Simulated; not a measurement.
**K: single points about a listed cell**

Aim: see how energy, forces, stress and gap of K answer to random distortions, further strains and shifts, distortions that keep the symmetry, other functionals. Nothing is relaxed unless a step says so.

Computed with an electronic-structure code (DFT PBE, scalar-relativistic, plane waves, PAW, unless a step's input says otherwise).

### Step 1. The system as given

Symmetry: Pm-3m, No. 221, cubic system. Conventional cell: a = 4.310 Å, b = 4.310 Å, c = 4.310 Å, α = 90.00°, β = 90.00°, γ = 90.00°. K (site symmetry m-3m) has 6 K at 4.31 Å as nearest neighbours.

Coordinates:

```
CELL_PARAMETERS angstrom
4.31044 0.00000 0.00000
0.00000 4.31044 0.00000
0.00000 0.00000 4.31044
ATOMIC_POSITIONS crystal
K 0.00000 0.00000 0.00000
```

The structure comes from the Materials Project (structure only).

### Step 2. Functional and cell changed: PBEsol

What differs from the listed cell: strain xx, yy, zz, yz, xz, xy = -2.4, -2.4, -2.4, +0.0, +0.0, +0.0 %.

File input.yaml:

```yaml
crystal:
  lattice:
    - [4.205868228, 0.0, 0.0]
    - [0.0, 4.205868228, 0.0]
    - [0.0, 0.0, 4.205868228]
  atoms:
    - { symbol: K, position: [0.0, 0.0, 0.0] }
basis:
  ecutwfc: 420
kpoints:
  mp_grid: { grid: [10, 10, 10] }
hamiltonian:
  xc: pbesol
scf:
  occupations: { method: gaussian, width: 0.1 }
output:
  forces: true
  stress: true
  eigenvalues: true
```

Command:

```bash
$ dft run input.yaml --threads 1 --pin off --max-ram 1331MiB --backend cpu --events-out ev --progress --plain --runs-dir out
```

Standard output, shortened:

```text
Warning: RAYON_NUM_THREADS=1 ignored (pool sized by the plan → 1); use --threads N
[...]
Pseudopotentials: kind: paw
Pseudopotential: K, paw, valence charge 9, recommended cutoff 420 eV (normal), K.paw
Functional definition: PBEsol
[...]
Crystal: 1 atoms, lattice volume = 74.399 Å³
Basis set: ecut = 420 eV, 1419 PW (Γ), exchange–correlation on 60×60×60 points (8 copies of the dense FFT grid, shifted against one another)
Bands: 9, of which v1, the nominal top of the filled ones, is band 5 counted from 1 (4 counted from 0)
Symmetry: 48 space group operations
Space group: Pm-3m (ITA 221), of the structure as read, at distance tolerance 4.2e-5 Å
k-points: 56 of 1000
[...]
SCF iter   1: F=—  HF=-1515.922551 eV  |F-HF|=—  |Δ(HF+E_count)|=         —  Δρ=9.88e-4  dr2=2.53e-4  ethr=1.77e-3  ⟨swp⟩=5.3  Hψ=3670  notcnv=0
[...]
SCF iter   6: F=-1515.922299 eV  HF=-1515.922299 eV  |F-HF|=5.91e-11  |Δ(HF+E_count)|=   1.24e-9  Δρ=4.16e-7  dr2=8.55e-11  ethr=6.38e-11  ⟨swp⟩=3.2  Hψ=1857  notcnv=0
[...]
SCF converged after 6 iterations
Free energy (F): -1515.922299 eV
[...]
E sigma→0 (E₀):  -1515.920156 eV
Entropy (-TS):   -0.004286 eV (-4.286 meV/atom)
Fermi energy:    1.736382 eV
[...]
--- Forces (eV/Å), atoms counted from 1 ---
  atom   1  K     -0.00000000    -0.00000000     0.00000000
[...]
--- Stress (GPa, compression-positive) ---
        0.061251       0.000000       0.000000
        0.000000       0.061251       0.000000
       -0.000000       0.000000       0.061251
  P = ⅓ Tr σ = 0.0613 GPa (0.613 kbar)
--- Band table (eV; the first three rows and the last of 56) ---
  k-point 0: bands = ["-30.4813", "-13.9777", "-13.9777", "-13.9777", "-0.4560", "4.5881", "4.5881", "7.9466", "7.9466"]
[...]
```

Wall time 3.1 s (1 thread of an Arm CPU, shared host); peak memory 0.3 GiB.

### Step 3. A random distortion, cell strained

What differs from the listed cell: strain xx, yy, zz, yz, xz, xy = -2.2, -2.7, -2.1, -2.0, +1.5, +0.4 %.

File input.yaml:

```yaml
crystal:
  lattice:
    - [4.2164719091, 0.0183624722, 0.0659066198]
    - [0.0183624722, 4.1960835303, -0.0862087898]
    - [0.0659066198, -0.0862087898, 4.2193599036]
  atoms:
    - { symbol: K, position: [0.0, 0.0, 0.0] }
basis:
  ecutwfc: 420
kpoints:
  mp_grid: { grid: [10, 10, 10] }
hamiltonian:
  xc: pbe
scf:
  occupations: { method: gaussian, width: 0.1 }
output:
  forces: true
  stress: true
  eigenvalues: true
```

Command:

```bash
$ dft run input.yaml --threads 1 --pin off --max-ram 1331MiB --backend cpu --events-out ev --progress --plain --runs-dir out
```

Standard output, shortened:

```text
Warning: RAYON_NUM_THREADS=1 ignored (pool sized by the plan → 1); use --threads N
[...]
[... 2 set-up lines as earlier in the session ...]
Functional definition: PBE
[...]
Crystal: 1 atoms, lattice volume = 74.601 Å³
Basis set: ecut = 420 eV, 1435 PW (Γ), exchange–correlation on 60×60×60 points (8 copies of the dense FFT grid, shifted against one another)
Bands: 9, of which v1, the nominal top of the filled ones, is band 5 counted from 1 (4 counted from 0)
Symmetry: 2 space group operations
Space group: P-1 (ITA 2), of the structure as read, at distance tolerance 4.2e-5 Å
k-points: 504 of 1000
[...]
SCF iter   1: F=—  HF=-1537.680257 eV  |F-HF|=—  |Δ(HF+E_count)|=         —  Δρ=4.42e-4  dr2=1.40e-4  ethr=1.77e-3  ⟨swp⟩=5.2  Hψ=33307  notcnv=0
[...]
SCF iter   7: F=-1537.680097 eV  HF=-1537.680097 eV  |F-HF|=1.08e-9  |Δ(HF+E_count)|=   6.04e-8  Δρ=1.50e-6  dr2=1.43e-9  ethr=1.11e-9  ⟨swp⟩=5.6  Hψ=19674  notcnv=0
[...]
SCF converged after 7 iterations
Free energy (F): -1537.680097 eV
[...]
E sigma→0 (E₀):  -1537.678076 eV
Entropy (-TS):   -0.004042 eV (-4.042 meV/atom)
Fermi energy:    1.772479 eV
[...]
--- Forces (eV/Å), atoms counted from 1 ---
  atom   1  K      0.00000000     0.00000000     0.00000000
[...]
--- Stress (GPa, compression-positive) ---
        0.165183       0.016114       0.053577
        0.016114       0.217220      -0.066423
        0.053577      -0.066423       0.171635
  P = ⅓ Tr σ = 0.1847 GPa (1.847 kbar)
--- Band table (eV; the first three rows and the last of 504) ---
  k-point 0: bands = ["-30.5809", "-14.0163", "-14.0160", "-14.0148", "-0.4106", "4.6317", "4.6459", "7.9147", "7.9400"]
[...]
```

Wall time 22 s (1 thread of an Arm CPU, shared host); peak memory 0.57 GiB.

### Step 4. A distortion that keeps the symmetry

Against the listed cell: strain xx, yy, zz, yz, xz, xy = +1.6, +1.6, +1.6, +0.0, +0.0, +0.0 %.

File input.yaml:

```yaml
crystal:
  lattice:
    - [4.3807427581, 0.0, 0.0]
    - [0.0, 4.3807427581, 0.0]
    - [0.0, 0.0, 4.3807427581]
  atoms:
    - { symbol: K, position: [0.0, 0.0, 0.0] }
basis:
  ecutwfc: 420
kpoints:
  mp_grid: { grid: [10, 10, 10] }
hamiltonian:
  xc: pbe
scf:
  occupations: { method: gaussian, width: 0.1 }
output:
  forces: true
  stress: true
  eigenvalues: true
  populations: true
```

Command:

```bash
$ dft run input.yaml --threads 1 --pin off --max-ram 1331MiB --backend cpu --events-out ev --progress --plain --runs-dir out
```

Standard output, shortened:

```text
Warning: RAYON_NUM_THREADS=1 ignored (pool sized by the plan → 1); use --threads N
[...]
[... 3 set-up lines as earlier in the session ...]
[...]
Crystal: 1 atoms, lattice volume = 84.070 Å³
Basis set: ecut = 420 eV, 1647 PW (Γ), exchange–correlation on 60×60×60 points (8 copies of the dense FFT grid, shifted against one another)
Bands: 9, of which v1, the nominal top of the filled ones, is band 5 counted from 1 (4 counted from 0)
[... 1 set-up line as earlier in the session ...]
Space group: Pm-3m (ITA 221), of the structure as read, at distance tolerance 4.4e-5 Å
k-points: 56 of 1000
[...]
SCF iter   1: F=—  HF=-1537.679427 eV  |F-HF|=—  |Δ(HF+E_count)|=         —  Δρ=4.66e-4  dr2=1.79e-4  ethr=1.77e-3  ⟨swp⟩=5.4  Hψ=3677  notcnv=0
[...]
SCF iter   7: F=-1537.679343 eV  HF=-1537.679343 eV  |F-HF|=1.31e-8  |Δ(HF+E_count)|=   2.38e-7  Δρ=4.76e-6  dr2=1.62e-8  ethr=1.11e-9  ⟨swp⟩=3.2  Hψ=2079  notcnv=0
[...]
SCF converged after 7 iterations
Free energy (F): -1537.679343 eV
[...]
E sigma→0 (E₀):  -1537.677136 eV
Entropy (-TS):   -0.004415 eV (-4.415 meV/atom)
Fermi energy:    1.314984 eV
[...]
--- Forces (eV/Å), atoms counted from 1 ---
  atom   1  K     -0.00000000    -0.00000000     0.00000000
[...]
--- Stress (GPa, compression-positive) ---
       -0.146139      -0.000000       0.000000
       -0.000000      -0.146139       0.000000
        0.000000       0.000000      -0.146139
  P = ⅓ Tr σ = -0.1461 GPa (-1.461 kbar)
--- Band table (eV; the first three rows and the last of 56) ---
  k-point 0: bands = ["-31.0817", "-14.5282", "-14.5282", "-14.5282", "-0.7045", "4.1559", "4.1559", "7.2502", "7.2502"]
[...]
--- Löwdin populations: 1 site ---
  site symbol       q [e]
     0      K      8.9471
  spilling = 0.005882 (of n_electrons = 9.000000)
```

Wall time 4.2 s (1 thread of an Arm CPU, shared host); peak memory 0.31 GiB.

Per atom:

```tsv
atom	Löwdin electrons
K1	8.95
```

### Step 5. A change within the space group

What differs from the listed cell: strain xx, yy, zz, yz, xz, xy = +0.1, +0.1, +0.1, +0.0, +0.0, +0.0 %.

Edit input.yaml of step 4 so:

```diff
@@ -2,5 +2,5 @@
   lattice:
-    - [4.3807427581, 0.0, 0.0]
-    - [0.0, 4.3807427581, 0.0]
-    - [0.0, 0.0, 4.3807427581]
+    - [4.3148361383, 0.0, 0.0]
+    - [0.0, 4.3148361383, 0.0]
+    - [0.0, 0.0, 4.3148361383]
   atoms:
```

Command:

```bash
$ dft run input.yaml --threads 1 --pin off --max-ram 1331MiB --backend cpu --events-out ev --progress --plain --runs-dir out
```

Standard output, shortened:

```text
Warning: RAYON_NUM_THREADS=1 ignored (pool sized by the plan → 1); use --threads N
[...]
[... 3 set-up lines as earlier in the session ...]
[...]
Crystal: 1 atoms, lattice volume = 80.333 Å³
Basis set: ecut = 420 eV, 1551 PW (Γ), exchange–correlation on 60×60×60 points (8 copies of the dense FFT grid, shifted against one another)
Bands: 9, of which v1, the nominal top of the filled ones, is band 5 counted from 1 (4 counted from 0)
[... 1 set-up line as earlier in the session ...]
Space group: Pm-3m (ITA 221), of the structure as read, at distance tolerance 4.3e-5 Å
k-points: 56 of 1000
[...]
SCF iter   1: F=—  HF=-1537.681646 eV  |F-HF|=—  |Δ(HF+E_count)|=         —  Δρ=4.37e-4  dr2=1.54e-4  ethr=1.77e-3  ⟨swp⟩=5.4  Hψ=3666  notcnv=0
[...]
the search or the solves at the SCF's close seem to have found levels that the self-consistency loop had missed (the run counts 1). By its estimate they hold under 1e-12 electrons; where the run keeps them, the occupations were computed again with them
[...]
SCF converged after 7 iterations
Free energy (F): -1537.681521 eV
[...]
E sigma→0 (E₀):  -1537.679336 eV
Entropy (-TS):   -0.004370 eV (-4.370 meV/atom)
Fermi energy:    1.484815 eV
[...]
--- Forces (eV/Å), atoms counted from 1 ---
  atom   1  K     -0.00000000    -0.00000000    -0.00000000
[...]
--- Stress (GPa, compression-positive) ---
       -0.036506      -0.000000       0.000000
       -0.000000      -0.036506       0.000000
        0.000000       0.000000      -0.036506
  P = ⅓ Tr σ = -0.0365 GPa (-0.365 kbar)
--- Band table (eV; the first three rows and the last of 56) ---
  k-point 0: bands = ["-30.8964", "-14.3390", "-14.3390", "-14.3390", "-0.5983", "4.3323", "4.3323", "7.5115", "7.5115"]
[...]
--- Löwdin populations: 1 site ---
  site symbol       q [e]
     0      K      8.9476
  spilling = 0.005820 (of n_electrons = 9.000000)
```

Run time: 3.5 s. Hardware: 1 thread of an Arm CPU, shared host; peak memory 0.31 GiB.

Per atom:

```tsv
atom	Löwdin electrons
K1	8.95
```

### Step 6. A random distortion, cell strained

The change: strain xx, yy, zz, yz, xz, xy = +3.8, +3.6, +4.5, +0.3, +0.4, +0.0 %.

File input.yaml:

```yaml
crystal:
  lattice:
    - [4.4733741027, -0.0003017308, 0.0171124448]
    - [-0.0003017308, 4.4667360259, 0.0138796152]
    - [0.0171124448, 0.0138796152, 4.5023833605]
  atoms:
    - { symbol: K, position: [0.0, 0.0, 0.0] }
basis:
  ecutwfc: 420
kpoints:
  mp_grid: { grid: [8, 8, 8] }
hamiltonian:
  xc: pbe
scf:
  occupations: { method: gaussian, width: 0.1 }
output:
  forces: true
  stress: true
  eigenvalues: true
```

Command:

```bash
$ dft run input.yaml --threads 1 --pin off --max-ram 1331MiB --backend cpu --events-out ev --progress --plain --runs-dir out
```

Standard output, shortened:

```text
Warning: RAYON_NUM_THREADS=1 ignored (pool sized by the plan → 1); use --threads N
[...]
[... 3 set-up lines as earlier in the session ...]
[...]
Crystal: 1 atoms, lattice volume = 89.962 Å³
Basis set: ecut = 420 eV, 1767 PW (Γ), exchange–correlation on 60×60×64 points (8 copies of the dense FFT grid, shifted against one another)
Bands: 9, of which v1, the nominal top of the filled ones, is band 5 counted from 1 (4 counted from 0)
[... 1 set-up line as earlier in the session ...]
Space group: P-1 (ITA 2), of the structure as read, at distance tolerance 4.5e-5 Å
k-points: 260 of 512
[...]
SCF iter   1: F=—  HF=-1537.674677 eV  |F-HF|=—  |Δ(HF+E_count)|=         —  Δρ=4.78e-4  dr2=2.11e-4  ethr=1.77e-3  ⟨swp⟩=5.3  Hψ=17178  notcnv=0
[...]
SCF iter   7: F=-1537.674727 eV  HF=-1537.674727 eV  |F-HF|=4.06e-9  |Δ(HF+E_count)|=   7.57e-8  Δρ=2.55e-6  dr2=5.04e-9  ethr=1.11e-9  ⟨swp⟩=5.6  Hψ=10254  notcnv=0
[...]
SCF converged after 7 iterations
Free energy (F): -1537.674727 eV
[...]
E sigma→0 (E₀):  -1537.673938 eV
Entropy (-TS):   -0.001577 eV (-1.577 meV/atom)
Fermi energy:    1.054930 eV
[...]
--- Forces (eV/Å), atoms counted from 1 ---
  atom   1  K      0.00000000     0.00000000     0.00000000
[...]
--- Stress (GPa, compression-positive) ---
       -0.276367       0.000084       0.000053
        0.000084      -0.266612       0.000065
        0.000053       0.000065      -0.314941
  P = ⅓ Tr σ = -0.2860 GPa (-2.860 kbar)
--- Band table (eV; the first three rows and the last of 260) ---
  k-point 0: bands = ["-31.3497", "-14.8016", "-14.8004", "-14.8001", "-0.8510", "3.8933", "3.9120", "6.8005", "6.8642"]
[...]
```

It took 11 s on 1 thread of an Arm CPU, shared host; peak memory 0.46 GiB.

(Continued in part 2 of 2.)
